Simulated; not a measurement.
# HfAl2N3: one candidate of a structure search, part 2 of 3

Aim: relax a trial structure of HfAl2N3 and see where it ends.

DFT PBE, scalar-relativistic, plane waves, PAW.

## Step 3: Coarse relaxation

input.yaml reads:

```yaml
crystal:
  lattice:
    - [-1.68875438, 1.68875438, 7.16477806]
    - [1.68875438, -1.68875438, 7.16477806]
    - [1.68875438, 1.68875438, -7.16477806]
  atoms:
    - { symbol: Hf, position: [0.0, 0.0, 0.0] }
    - { symbol: Al, position: [0.66666667, 0.66666667, 0.0] }
    - { symbol: Al, position: [0.33333333, 0.33333333, 0.0] }
    - { symbol: "N", position: [0.16666667, 0.16666667, 0.0] }
    - { symbol: "N", position: [0.83333333, 0.83333333, 0.0] }
    - { symbol: "N", position: [0.5, 0.5, 0.0] }
basis:
  ecutwfc: 420
kpoints:
  mp_grid: { grid: [8, 8, 8] }
hamiltonian:
  xc: pbe
scf:
  occupations: { method: gaussian, width: 0.1 }
  lower_state_search: "off"
output:
  forces: true
  stress: true
  eigenvalues: true
relax:
  adjacent_minimum: "off"
  f_tol: 0.04
  max_steps: 70
  cell: { stress_tol: 0.4 }
```

Started as:

```
$ dft run input.yaml --threads 1 --pin off --max-ram 2560MiB --backend cpu --events-out ev --progress --plain --runs-dir out
```

Log:

```text
Warning: RAYON_NUM_THREADS=1 ignored (pool sized by the plan → 1); use --threads N
basis.fft_grid_basis auto: the FFT boxes are laid along the combinations [[1, 0, 1], [0, 1, 1], [0, 0, 1]] of the cell's own vectors, 3.378, 3.378 and 7.552 Å long. The dense box has 24×24×54 points. Along the cell's own vectors, as sized, it would have 54×54×54, 5.06 times as many. Of the 16 symmetry operations that the crystal satisfies within crystal.symmetry.tolerance (time reversal apart; of a slab, those that keep its plane) the dense box along the cell's own vectors carries 16, and the one as laid loses 12 of those. basis.fft_grid_basis: typed keeps the cell's own vectors: state it where this run's energies or levels are differenced outside the engine with another run's, or held beside a run that keeps those vectors.
Engine: dft, aarch64-unknown-linux-gnu
Pseudopotentials: kind: paw
Pseudopotential: Hf, paw, valence charge 26, recommended cutoff 420 eV (normal), Hf.paw
Pseudopotential: Al, paw, valence charge 3, recommended cutoff 420 eV (normal), Al.paw
Pseudopotential: N, paw, valence charge 5, recommended cutoff 420 eV (normal), N.paw
Functional definition: PBE
  parameter kappa = 0.804
  parameter beta = 0.06672455060314922
  exchange = pbe_x(kappa = kappa, mu = beta*pi^2/3)
  correlation = pbe_c(beta = beta)
Crystal: 6 atoms, lattice volume = 81.733 Å³
Basis set: ecut = 420 eV, 1611 PW (Γ), FFT grids on a1+a3, a2+a3, a3, exchange–correlation on 48×48×108 points (8 copies of the dense FFT grid, shifted against one another)
Bands: 30, of which v1, the nominal top of the filled ones, is band 24 counted from 1 (23 counted from 0)
Symmetry: 16 space group operations
Space group: I4/mmm (ITA 139), of the structure as read, at distance tolerance 4.3e-5 Å
k-points: 59 of 512
Non-local potential: Hf, projectors of the file, l = 0: 3, l = 1: 2, l = 2: 2, l = 3: 3
Non-local potential: Al, projectors of the file, l = 0: 2, l = 1: 2, l = 2: 1
Non-local potential: N, projectors of the file, l = 0: 2, l = 1: 2, l = 2: 1
PAW form: soft (Blöchl's): semilocal exchange-correlation on the pseudo side does not see the compensation charge
PAW one-centre angular grid: Hf, 590 points (default); XC on 64 Gauss nodes
PAW one-centre angular grid: Al, 110 points (default); XC on 64 Gauss nodes
PAW one-centre angular grid: N, 110 points (default); XC on 64 Gauss nodes
Initial density: superposition of atomic densities (neutral atoms: chi_scale 0, normalization atom), corrected by the library's trained network
Initial wavefunctions: pseudopotential atomic-orbital guess
Functional: x = pbe(κ = 0.804, μ = 0.2195149727645171), c = pbe(β = 0.06672455060314922)
SCF iter   1: F=—  HF=-17951.553321 eV  |F-HF|=—  |Δ(HF+E_count)|=         —  Δρ=5.65e-3  dr2=7.86e-2  ethr=1.77e-3  ⟨swp⟩=6.2  Hψ=6970  notcnv=0
preconditioner: auto → Kerker (q_TF=auto, 2.488 Å⁻¹)  [metal: Δε(μ)=0.054 eV  Ē_g=11.592 eV  σ=0.100 eV  W_gap=0.29  n_scr=20 (ndim 8)  ℏωp=25.7 eV  f_vac=0.000  D(μ)=1.34/eV (n_scr^D=2)]
SCF iter   2: F=—  HF=-17951.544114 eV  |F-HF|=—  |Δ(HF+E_count)|=   9.21e-3  Δρ=2.71e-3  dr2=1.64e-2  ethr=1.67e-4  ⟨swp⟩=1.0  Hψ=2242  notcnv=0  defer=1
SCF iter   3: F=—  HF=-17951.541541 eV  |F-HF|=—  |Δ(HF+E_count)|=   2.57e-3  Δρ=1.29e-3  dr2=5.85e-3  ethr=3.48e-5  ⟨swp⟩=1.0  Hψ=1703  notcnv=0  defer=2
SCF iter   4: F=—  HF=-17951.540521 eV  |F-HF|=—  |Δ(HF+E_count)|=   1.02e-3  Δρ=5.49e-4  dr2=2.88e-4  ethr=1.25e-5  ⟨swp⟩=2.2  Hψ=2430  notcnv=0  defer=2
SCF iter   5: F=—  HF=-17951.540488 eV  |F-HF|=—  |Δ(HF+E_count)|=   3.25e-5  Δρ=2.45e-4  dr2=7.38e-5  ethr=6.13e-7  ⟨swp⟩=2.0  Hψ=2910  notcnv=0  defer=2
SCF iter   6: F=—  HF=-17951.540451 eV  |F-HF|=—  |Δ(HF+E_count)|=   3.70e-5  Δρ=8.45e-5  dr2=1.28e-5  ethr=1.57e-7  ⟨swp⟩=2.0  Hψ=2983  notcnv=0  defer=2
SCF iter   7: F=—  HF=-17951.540450 eV  |F-HF|=—  |Δ(HF+E_count)|=   1.39e-6  Δρ=4.12e-5  dr2=2.65e-6  ethr=2.72e-8  ⟨swp⟩=2.0  Hψ=3064  notcnv=0  defer=2
SCF iter   8: F=—  HF=-17951.540450 eV  |F-HF|=—  |Δ(HF+E_count)|=   3.00e-8  Δρ=1.90e-5  dr2=4.03e-7  ethr=5.64e-9  ⟨swp⟩=2.1  Hψ=3049  notcnv=0  defer=2
SCF iter   9: F=-17951.540450 eV  HF=-17951.540450 eV  |F-HF|=3.88e-8  |Δ(HF+E_count)|=   8.55e-8  Δρ=5.09e-6  dr2=5.08e-8  ethr=2.13e-10  ⟨swp⟩=7.4  Hψ=7088  notcnv=0
SCF 1 converged in 9 iterations: F = -17951.540450 eV  dr2 = 5.08e-8
relax step   1: F+E_penalty+E_count = -17951.54044984 eV  Δ(F+E_penalty+E_count) = +0.000e0 eV  max|allowed force component| = 7.469e-1 eV/Å  Δτ_max = 0.0000 Å  P = -34.768 GPa  Ω = 81.733 Å³  (9 SCF iters, dr2 threshold 1.00e-7 eV, accepted)
Crystal: 6 atoms, lattice volume = 70.452 Å³
Basis set: ecut = 420 eV, 1355 PW (Γ), FFT grids on a1+a3, a2+a3, a3, exchange–correlation on 48×48×108 points (8 copies of the dense FFT grid, shifted against one another)
Initial density: handed on by an earlier stage of this run
Initial wavefunctions: those handed on with the density
iter 1 solved again at ethr=2.76e-3 eV; its pass at ethr=3.10e-3 eV (dr2=1.30e0 eV) is discarded
SCF iter   1: F=—  HF=-17953.991701 eV  |F-HF|=—  |Δ(HF+E_count)|=         —  Δρ=2.09e-2  dr2=1.30e0  ethr=2.76e-3  ⟨swp⟩=1.0  Hψ=9232  notcnv=0
preconditioner: auto → Kerker (q_TF=auto, 2.550 Å⁻¹)  [metal: Δε(μ)=0.011 eV  Ē_g=12.540 eV  σ=0.100 eV  W_gap=0.06  n_scr=20 (ndim 8)  ℏωp=27.6 eV  f_vac=0.000  D(μ)=2.90/eV (n_scr^D=20)]
SCF iter   2: F=—  HF=-17953.827700 eV  |F-HF|=—  |Δ(HF+E_count)|=   1.64e-1  Δρ=1.08e-2  dr2=5.07e-1  ethr=2.76e-3  ⟨swp⟩=2.0  Hψ=1969  notcnv=0
SCF iter   3: F=—  HF=-17953.741283 eV  |F-HF|=—  |Δ(HF+E_count)|=   8.64e-2  Δρ=5.34e-3  dr2=7.75e-2  ethr=1.08e-3  ⟨swp⟩=3.1  Hψ=3431  notcnv=0  defer=61
SCF iter   4: F=—  HF=-17953.722634 eV  |F-HF|=—  |Δ(HF+E_count)|=   1.86e-2  Δρ=2.92e-3  dr2=1.55e-2  ethr=1.65e-4  ⟨swp⟩=2.0  Hψ=2850  notcnv=0  defer=61
SCF iter   5: F=—  HF=-17953.720462 eV  |F-HF|=—  |Δ(HF+E_count)|=   2.17e-3  Δρ=1.57e-3  dr2=3.14e-3  ethr=3.29e-5  ⟨swp⟩=2.0  Hψ=2627  notcnv=0  defer=61
SCF iter   6: F=—  HF=-17953.718793 eV  |F-HF|=—  |Δ(HF+E_count)|=   1.67e-3  Δρ=6.01e-4  dr2=3.24e-4  ethr=6.67e-6  ⟨swp⟩=2.0  Hψ=3179  notcnv=0  defer=61
SCF iter   7: F=—  HF=-17953.718718 eV  |F-HF|=—  |Δ(HF+E_count)|=   7.48e-5  Δρ=2.78e-4  dr2=8.89e-5  ethr=6.90e-7  ⟨swp⟩=2.0  Hψ=3117  notcnv=0  defer=62
SCF iter   8: F=—  HF=-17953.718710 eV  |F-HF|=—  |Δ(HF+E_count)|=   8.35e-6  Δρ=8.75e-5  dr2=1.13e-5  ethr=1.89e-7  ⟨swp⟩=2.0  Hψ=3091  notcnv=0  defer=62
SCF iter   9: F=—  HF=-17953.718707 eV  |F-HF|=—  |Δ(HF+E_count)|=   2.46e-6  Δρ=3.47e-5  dr2=1.36e-6  ethr=2.41e-8  ⟨swp⟩=2.0  Hψ=3095  notcnv=0  defer=62
SCF iter  10: F=-17953.718707 eV  HF=-17953.718707 eV  |F-HF|=1.82e-7  |Δ(HF+E_count)|=   1.80e-7  Δρ=1.04e-5  dr2=1.00e-7  ethr=1.28e-9  ⟨swp⟩=9.2  Hψ=7769  notcnv=0
SCF 2 converged in 10 iterations: F = -17953.718707 eV  dr2 = 1.00e-7
relax step   2: F+E_penalty+E_count = -17953.71870706 eV  Δ(F+E_penalty+E_count) = -2.178e0 eV  max|allowed force component| = 1.069e0 eV/Å  Δτ_max = 0.0369 Å  P = -23.328 GPa  Ω = 70.452 Å³  energy of the carried Pulay correction = +2.535e-2 eV  (10 SCF iters, dr2 threshold 6.00e-7 eV, accepted)
Crystal: 6 atoms, lattice volume = 61.097 Å³
Basis set: ecut = 420 eV, 1201 PW (Γ), FFT grids on a1+a3, a2+a3, a3, exchange–correlation on 48×48×108 points (8 copies of the dense FFT grid, shifted against one another)
iter 1 solved again at ethr=1.53e-3 eV; its pass at ethr=3.10e-3 eV (dr2=7.21e-1 eV) is discarded
SCF iter   1: F=—  HF=-17955.125127 eV  |F-HF|=—  |Δ(HF+E_count)|=         —  Δρ=2.33e-2  dr2=7.21e-1  ethr=1.53e-3  ⟨swp⟩=1.0  Hψ=9488  notcnv=0
preconditioner: auto → Kerker (q_TF=auto, 2.612 Å⁻¹)  [metal: Δε(μ)=0.004 eV  Ē_g=13.396 eV  σ=0.100 eV  W_gap=0.02  n_scr=20 (ndim 8)  ℏωp=29.7 eV  f_vac=0.000  D(μ)=1.15/eV (n_scr^D=2)]
SCF iter   2: F=—  HF=-17954.999221 eV  |F-HF|=—  |Δ(HF+E_count)|=   1.26e-1  Δρ=1.23e-2  dr2=3.52e-1  ethr=1.53e-3  ⟨swp⟩=2.0  Hψ=2146  notcnv=0  defer=1
SCF iter   3: F=—  HF=-17954.914992 eV  |F-HF|=—  |Δ(HF+E_count)|=   8.42e-2  Δρ=5.76e-3  dr2=1.01e-1  ethr=7.49e-4  ⟨swp⟩=2.5  Hψ=2848  notcnv=0  defer=47
SCF iter   4: F=—  HF=-17954.893833 eV  |F-HF|=—  |Δ(HF+E_count)|=   2.12e-2  Δρ=3.60e-3  dr2=1.45e-2  ethr=2.15e-4  ⟨swp⟩=2.0  Hψ=3578  notcnv=0  defer=87
SCF iter   5: F=—  HF=-17954.886608 eV  |F-HF|=—  |Δ(HF+E_count)|=   7.22e-3  Δρ=1.74e-3  dr2=3.95e-3  ethr=3.07e-5  ⟨swp⟩=2.0  Hψ=3103  notcnv=0  defer=87
SCF iter   6: F=—  HF=-17954.885417 eV  |F-HF|=—  |Δ(HF+E_count)|=   1.19e-3  Δρ=6.99e-4  dr2=1.21e-3  ethr=8.40e-6  ⟨swp⟩=2.2  Hψ=2680  notcnv=0  defer=88
SCF iter   7: F=—  HF=-17954.885160 eV  |F-HF|=—  |Δ(HF+E_count)|=   2.57e-4  Δρ=2.77e-4  dr2=9.66e-5  ethr=2.58e-6  ⟨swp⟩=2.0  Hψ=2042  notcnv=0  defer=88
SCF iter   8: F=—  HF=-17954.885187 eV  |F-HF|=—  |Δ(HF+E_count)|=   2.76e-5  Δρ=1.08e-4  dr2=1.28e-5  ethr=2.06e-7  ⟨swp⟩=2.0  Hψ=3077  notcnv=0  defer=89
SCF iter   9: F=—  HF=-17954.885180 eV  |F-HF|=—  |Δ(HF+E_count)|=   7.40e-6  Δρ=2.59e-5  dr2=8.06e-7  ethr=2.73e-8  ⟨swp⟩=2.0  Hψ=2731  notcnv=0  defer=89
SCF iter  10: F=-17954.885180 eV  HF=-17954.885180 eV  |F-HF|=6.48e-8  |Δ(HF+E_count)|=   1.13e-7  Δρ=9.15e-6  dr2=7.29e-8  ethr=1.28e-9  ⟨swp⟩=9.3  Hψ=8230  notcnv=0
SCF 3 converged in 10 iterations: F = -17954.885180 eV  dr2 = 7.29e-8
relax step   3: F+E_penalty+E_count = -17954.88517980 eV  Δ(F+E_penalty+E_count) = -1.166e0 eV  max|allowed force component| = 5.964e-1 eV/Å  Δτ_max = 0.1062 Å  P = -4.576 GPa  Ω = 61.097 Å³  energy of the carried Pulay correction = +4.942e-2 eV  (10 SCF iters, dr2 threshold 6.00e-7 eV, accepted)
[... 14 lines left out ...]
relax step   4: F+E_penalty+E_count = -17954.88771512 eV  Δ(F+E_penalty+E_count) = -2.535e-3 eV  max|allowed force component| = 8.110e-1 eV/Å  Δτ_max = 0.0595 Å  P = +4.606 GPa  Ω = 58.734 Å³  energy of the carried Pulay correction = +5.601e-2 eV  (9 SCF iters, dr2 threshold 6.00e-7 eV, rejected (line search))
[... 15 lines left out ...]
relax step   5: F+E_penalty+E_count = -17954.92294424 eV  Δ(F+E_penalty+E_count) = -3.776e-2 eV  max|allowed force component| = 4.671e-2 eV/Å  Δτ_max = 0.0260 Å  P = -0.384 GPa  Ω = 59.866 Å³  energy of the carried Pulay correction = +5.283e-2 eV  (10 SCF iters, accepted)
[... 8 lines left out ...]
relax step   6: F+E_penalty+E_count = -17954.92349097 eV  Δ(F+E_penalty+E_count) = -5.467e-4 eV  max|allowed force component| = 4.378e-4 eV/Å  Δτ_max = 0.0022 Å  P = +0.000 GPa  Ω = 59.778 Å³  energy of the carried Pulay correction = +5.308e-2 eV  (4 SCF iters, dr2 threshold 6.00e-7 eV, accepted)
[... 11 lines left out ...]
relax step   7: F+E_penalty+E_count = -17954.90745269 eV  Δ(F+E_penalty+E_count) = +1.604e-2 eV  max|allowed force component| = 3.631e-3 eV/Å  Δτ_max = 0.0000 Å  P = -0.416 GPa  Ω = 59.778 Å³  stress off target by 4.72e-1 GPa  SCF on the basis re-selected at this cell (its energy is not comparable with the rows above)  (6 SCF iters)
[... 11 lines left out ...]
relax step   8: F+E_penalty+E_count = -17954.90797407 eV  Δ(F+E_penalty+E_count) = -5.214e-4 eV  max|allowed force component| = 1.079e-3 eV/Å  Δτ_max = 0.0006 Å  P = +0.027 GPa  Ω = 59.664 Å³  energy of the carried Pulay correction = +3.797e-4 eV  (5 SCF iters, dr2 threshold 5.57e-7 eV, accepted)
iter 1 solved again at ethr=2.17e-8 eV; its pass at ethr=3.10e-3 eV (dr2=1.02e-5 eV) is discarded
SCF iter   1: F=—  HF=-17954.907638 eV  |F-HF|=—  |Δ(HF+E_count)|=         —  Δρ=1.95e-5  dr2=4.02e-7  ethr=2.17e-8  ⟨swp⟩=3.1  Hψ=12210  notcnv=0
preconditioner: auto → Kerker (q_TF=auto, 2.622 Å⁻¹)  [metal: Δε(μ)=0.024 eV  Ē_g=16.196 eV  σ=0.100 eV  W_gap=0.13  n_scr=20 (ndim 8)  ℏωp=32.2 eV  f_vac=0.000  D(μ)=1.53/eV (n_scr^D=12)]
SCF iter   2: F=—  HF=-17954.907609 eV  |F-HF|=—  |Δ(HF+E_count)|=   2.84e-5  Δρ=1.51e-5  dr2=2.03e-7  ethr=8.55e-10  ⟨swp⟩=2.0  Hψ=3161  notcnv=0
SCF iter   3: F=—  HF=-17954.907609 eV  |F-HF|=—  |Δ(HF+E_count)|=   3.00e-8  Δρ=9.11e-6  dr2=1.05e-7  ethr=4.32e-10  ⟨swp⟩=2.0  Hψ=2203  notcnv=0
SCF iter   4: F=—  HF=-17954.907609 eV  |F-HF|=—  |Δ(HF+E_count)|=   1.71e-8  Δρ=4.62e-6  dr2=3.62e-8  ethr=2.24e-10  ⟨swp⟩=1.0  Hψ=1771  notcnv=0
SCF iter   5: F=—  HF=-17954.907609 eV  |F-HF|=—  |Δ(HF+E_count)|=   6.84e-9  Δρ=1.86e-6  dr2=7.53e-9  ethr=7.70e-11  ⟨swp⟩=2.0  Hψ=2883  notcnv=0
SCF iter   6: F=-17954.907609 eV  HF=-17954.907609 eV  |F-HF|=7.86e-10  |Δ(HF+E_count)|=   1.46e-9  Δρ=8.52e-7  dr2=8.92e-10  ethr=8.17e-12  ⟨swp⟩=4.4  Hψ=5670  notcnv=0
SCF 9 converged in 6 iterations: F = -17954.907609 eV  dr2 = 8.92e-10
relax step   9: F+E_penalty+E_count = -17954.90760923 eV  Δ(F+E_penalty+E_count) = +3.648e-4 eV  max|allowed force component| = 1.449e-3 eV/Å  Δτ_max = 0.0000 Å  P = +0.020 GPa  Ω = 59.664 Å³  stress off target by 4.63e-2 GPa  SCF on the basis re-selected at this cell (its energy is not comparable with the rows above)  (6 SCF iters)
basis re-selected at this cell: Δ(F+E_penalty+E_count) = +3.648e-4 eV, ΔP = -0.008 GPa vs the last step (what re-selecting the basis moved, of the pressure what is left beyond the Pulay correction that the steps carried, after the strain that the cell walked since its last selection, with what the two solves' SCF thresholds leave and, on support functions, any second-order correction that the steps lacked; it is no measure of the basis error at this ecutwfc). This SCF's stress stands 4.63e-2 GPa from its target on what of the cell is left free (relax.cell.stress_tol is 4.00e-1 GPa) and its largest allowed force component is 1.45e-3 eV/Å (relax.f_tol is 4.00e-2 eV/Å): within both
SCF converged after 6 iterations
Free energy (F): -17954.907609 eV
Harris-Foulkes:  -17954.907609 eV  (|F-HF|=7.86e-10)
Internal energy: -17954.899982 eV  (E = F + TS)
E sigma→0 (E₀):  -17954.903795 eV
Entropy (-TS):   -0.007628 eV (-1.271 meV/atom)
Fermi energy:    17.348935 eV
--- Per-component energies (eV) ---
  E_band       = 107.027230
  E_kinetic    = 877.621494
  E_local      = -8069.947760  (includes V_loc(G=0)·N_el)
  E_nonlocal   = -1090.250468
  E_hartree    = 3797.855255
  E_xc         = -566.364971
  E_vxc        = -562.511609  (∫ρ·V_xc dr)
  E_paw        = -8244.636276  (= ΣΔE_a)
  E_vpaw       = 1356.406377  (= ΣTr[D̂ρ^β])
  E_aug_tail   = 0.000286  (compensation charges beyond the density's cutoff)
  E_ewald      = -4659.177543
  E_smearing   = -0.007628  (= −TS)
  E_closure    = -0.000000  (closes the sum)
  Σ components = -17954.907609   (vs F -17954.907609, Δ=0.00e0)
--- Forces (eV/Å), atoms counted from 1 ---
  atom   1  Hf     0.00000000     0.00000000    -0.00000000
  atom   2  Al    -0.00000000    -0.00000000    -0.00013773
  atom   3  Al     0.00000000    -0.00000000     0.00013773
  atom   4  N      0.00000000     0.00000000     0.00144862
  atom   5  N      0.00000000     0.00000000    -0.00144862
  atom   6  N      0.00000000     0.00000000    -0.00000000
  max |Σ_I F_I| component: 2.82e-18 eV/Å
--- Stress (GPa, compression-positive) ---
        0.046317       0.000000       0.000000
        0.000000       0.046317      -0.000000
        0.000000      -0.000000      -0.033443
  P = ⅓ Tr σ = 0.0197 GPa (0.197 kbar)
--- Band table (eV; the first three rows and the last of 59) ---
  k-point 0: bands = ["-45.3931", "-14.4191", "-13.9437", "-13.9437", "-1.8641", "-0.0840", "0.8524", "4.6972", "4.7099", "4.7099", "4.7506", "4.7890", "4.8002", "4.8002", "8.8861", "9.5649", "11.7405", "11.7405", "13.2196", "13.2196", "13.7572", "14.2828", "14.2828", "14.2846", "17.2975", "19.4771", "19.4771", "19.7811", "20.0799", "20.5847"]
  k-point 1: bands = ["-45.3818", "-14.3920", "-14.0783", "-14.0388", "-1.4866", "0.3485", "0.9956", "4.7109", "4.7195", "4.7416", "4.7580", "4.7838", "4.7878", "4.7966", "8.7719", "9.0073", "10.9037", "11.8539", "12.1826", "12.2130", "12.5465", "13.5525", "13.6569", "16.4185", "18.6392", "18.6658", "20.1533", "20.5892", "21.4953", "21.5321"]
  k-point 2: bands = ["-45.3547", "-14.3373", "-14.3291", "-14.2636", "-0.5364", "0.9292", "1.2881", "4.7280", "4.7375", "4.7561", "4.7678", "4.7775", "4.7975", "4.8390", "8.1086", "9.0937", "9.4700", "10.0733", "11.2460", "11.4119", "12.0804", "13.1401", "13.5554", "17.2221", "19.3494", "19.4687", "19.7026", "22.1440", "22.3223", "22.7705"]
  k-point 58: bands = ["-45.3931", "-14.4203", "-13.9437", "-13.9437", "-1.4025", "-0.7973", "0.9721", "4.6846", "4.7098", "4.7098", "4.7506", "4.7890", "4.7999", "4.7999", "8.8925", "11.2038", "11.7688", "11.8643", "11.8643", "13.2213", "13.2213", "13.9657", "13.9657", "14.2605", "18.1616", "19.4840", "19.9784", "19.9784", "20.5870", "20.6666"]
--- Relaxed structure (7 steps of the walk, 6 accepted, 2 SCFs on fresh bases) ---
  F+E_penalty+E_count = -17954.90760923 eV   max|allowed force component| = 1.449e-3 eV/Å   (the final SCF, on the basis selected at the relaxed cell)
  cell:  # Å, volume = 59.6641 Å³
    - [-1.525288605787208, 1.5252886057872077, 6.411348907187033]
    - [1.525288605787208, -1.5252886057872077, 6.411348907187033]
    - [1.525288605787208, 1.5252886057872077, -6.411348907187033]
  atoms:
    - { symbol: Hf, position: [3.7830975481936685e-20, 3.7830975481936595e-20, -1.237337284076621e-34] }
    - { symbol: Al, position: [0.6718474729886641, 0.6718474729886641, -1.8958468703650361e-35] }
    - { symbol: Al, position: [0.3281525270113361, 0.3281525270113361, 1.477762811565127e-35] }
    - { symbol: N, position: [0.1753615789138543, 0.1753615789138543, 3.9675075608977263e-35] }
    - { symbol: N, position: [0.8246384210861456, 0.8246384210861456, -6.45710138421835e-35] }
    - { symbol: N, position: [0.5, 0.5, -1.0878431031608803e-34] }
```

It took 63 s on 1 thread of Arm Neoverse V2, shared host; peak memory 0.43 GiB.

The steps of the relaxation:

| step | E - E(step 1) (eV/cell) | largest force component (eV/Å) | pressure (GPa) | volume (Å³) |
| --- | --- | --- | --- | --- |
| 1 | 0.0000 | 0.7469 | -34.77 | 81.73 |
| 2 | -2.1783 | 1.0691 | -23.33 | 70.45 |
| 3 | -3.3447 | 0.5964 | -4.58 | 61.10 |
| 4 | -3.3473 | 0.8110 | 4.61 | 58.73 |
| 5 | -3.3825 | 0.0467 | -0.38 | 59.87 |
| 6 | -3.3830 | 0.0004 | 0.00 | 59.78 |
| 7 | -3.3670 | 0.0036 | -0.42 | 59.78 |
| 8 | -3.3675 | 0.0011 | 0.03 | 59.66 |
| 9 | -3.3672 | 0.0014 | 0.02 | 59.66 |

Step 1 is the start. Steps 7, 9 each repeat the geometry before them on a plane-wave basis chosen anew, so the energy can jump there without any move. Step 4 was tried and not accepted. The walk judges its steps with a correction for the finite basis (Pulay term) that this column leaves out, so accepted steps can climb here and lower ones be refused.

Lengths and angles in the start's conventional setting:

|  | before | after | change |
| --- | --- | --- | --- |
| a (Å) | 3.378 | 3.051 | -9.7 % |
| b (Å) | 3.378 | 3.051 | -9.7 % |
| c (Å) | 14.330 | 12.823 | -10.5 % |
| volume (Å³/atom) | 13.62 | 9.94 | -27.0 % |
| shortest distance (Å) | 2.388 | 1.959 | -18.0 % |
| space group (0.01 Å) | I4/mmm | I4/mmm | same |

The run keeps the 16 symmetry operations of the start, so it could not have lowered the symmetry.

(Part 2 of 3 ends here.)
